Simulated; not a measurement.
**InH− (doublet): trial inputs and their diagnosis at distance In1–H2 = 1.500 Å**

2 inputs are run for InH− (doublet) as typed; the log has to tell whether the result can be used and what must change.

Program: an electronic-structure code, Gaussian basis. Level of theory: the settings change from run to run. These are calculated values, not measurements.

18 further runs of the same task are left out: 1 for a known fault of the program, 12 that didn't finish, 5 set aside as unsound or not needed.

## (1) What is computed

The geometry derives from a PBE0/def2-TZVPD stationary point (not a proven minimum). One bond is set to the value named and the two fragments are kept rigid. No spin-orbit coupling is included. Elements past krypton take def2 core potentials.

2 atoms, charge -1, spin multiplicity 2.

Atoms are counted from 1 here; the program's logs count them from 0.

Bond lengths: In1–H2 1.500 Å.

## (2) Try 1

in.yaml reads:

```yaml
crystal:
  periodic: [false, false, false]
  atoms:
    - {symbol: In, position_ang: [0.000000, 0.000000, 0.000000]}
    - {symbol: H, position_ang: [0.000000, 0.000000, 1.500000]}
basis:
  gaussian: {orbitals: def2-SVPD}
total_charge: -1
magnetization: {spin_polarized: false, initial_magnetization: 1}
hamiltonian: {pseudopotentials: {relativity: none}}
correlation: {method: fic_mrcisd_q, electrons: outside_noble_gas, active_space: {window: {electrons: 3, orbitals: 6}, states: [{multiplicity: 2, weights: [0.5, 0.5, 1]}]}}
charge: 1
```

The run is started by

```bash
dft run in.yaml --threads 1 --pin off --events-out ev --progress --plain --max-ram 2393MiB
```

The log of the run:

```text
Error: YAML parse error: error: line 12 column 1: unknown field `charge`, expected one of crystal, accuracy, basis, kpoints, hamiltonian, magnetization, projection, total_charge, correlation, batch, efield, external_charges, scf, relax, neb, saddle, md, ramp, phonons, dielectric, real_time, elastic, magnetic_configurations, gw, evaluate, workflow, output, checkpoint, execution
  --> <input>:12:1
   |
10 | hamiltonian: {pseudopotentials: {relativity: none}}
11 | correlation: {method: fic_mrcisd_q, electrons: outside_noble_gas,…
12 | charge: 1
   | ^ unknown field `charge`, expected one of crystal, accuracy, basis, kpoints, hamiltonian, magnetization, projection, total_charge, correlation, batch, efield, external_charges, scf, relax, neb, saddle, md, ramp, phonons, dielectric, real_time, elastic, magnetic_configurations, gw, evaluate, workflow, output, checkpoint, execution
```

It took 0.03 s on 1 thread of Arm Neoverse V2, shared host.

**Diagnosis.** The run was refused. The input holds a key that the program doesn't read here. To mend it, remove it or spell it as the reference does.

## (3) Try 2

in.yaml reads:

```yaml
crystal:
  periodic: [false, false, false]
  atoms:
    - {symbol: In, position_ang: [0.000000, 0.000000, 0.000000]}
    - {symbol: H, position_ang: [0.000000, 0.000000, 1.500000]}
basis:
  gaussian: {orbitals: def2-SVPD, point_charges: [{charge: 1.00, position_ang: [4.837, -0.076, 0.721]}]}
total_charge: -1
magnetization: {spin_polarized: false, initial_magnetization: 1}
correlation: {method: sc_nevpt2, electrons: all, active_space: {window: {electrons: 7, orbitals: 2}}}
scf: {lower_state_search: light}
```

The command is unchanged.

The log of the run:

```text
Functional definition: HF
  name "HF"
  cite "Fock, Z. Phys. 61, 126 (1930) doi:10.1007/BF01340294"
  parent pbe
  exchange = exact_x
  correlation = 0
505 factors; integrals over basis functions are off by at most 3.1e-4 eV
mean field evaluation 1: about -5165.4605 eV, gradient 1.2e1 eV
mean field evaluation 2: about -5165.6179 eV, gradient 1.2e1 eV
mean field evaluation 4: about -5166.4112 eV, gradient 9.9e-1 eV
mean field evaluation 8: about -5166.4302 eV, gradient 2.8e-1 eV
mean field evaluation 16: about -5166.4322 eV, gradient 2.3e-6 eV
mean field evaluation 32: about -5165.5546 eV, gradient 4.8e-5 eV
mean field -5166.43224691 eV, -189.8628831403 hartree, gradient 2.3e-6 eV, S^2 0.750000; 5 other end points of the search recorded, 0 dependent functions left out
reference -5166.43224691 eV, -189.8628831403 hartree; 12, 11 occupied and 28, 29 virtual orbitals, 505 factors
Error: 7 electrons in 2 orbitals form no window around the highest filled level of the reference
```

Run time: 0.51 s. Hardware: 1 thread of Arm Neoverse V2, shared host.

**Diagnosis.** The run stopped with an error. The active window can't be built from these electrons and orbitals. To mend it, choose counts that fit the spin, the electrons and the basis.

## (4) Summary

```
try                    level                ended                                                               cause    time
  1  MRCISD+Q(3,6)/def2-SVPD              refused            the input holds a key that the program doesn't read here  0.03 s
  2    NEVPT2(7,2)/def2-SVPD  stopped by an error  the active window can't be built from these electrons and orbitals  0.51 s
```

1 refused, 1 stopped by an error.
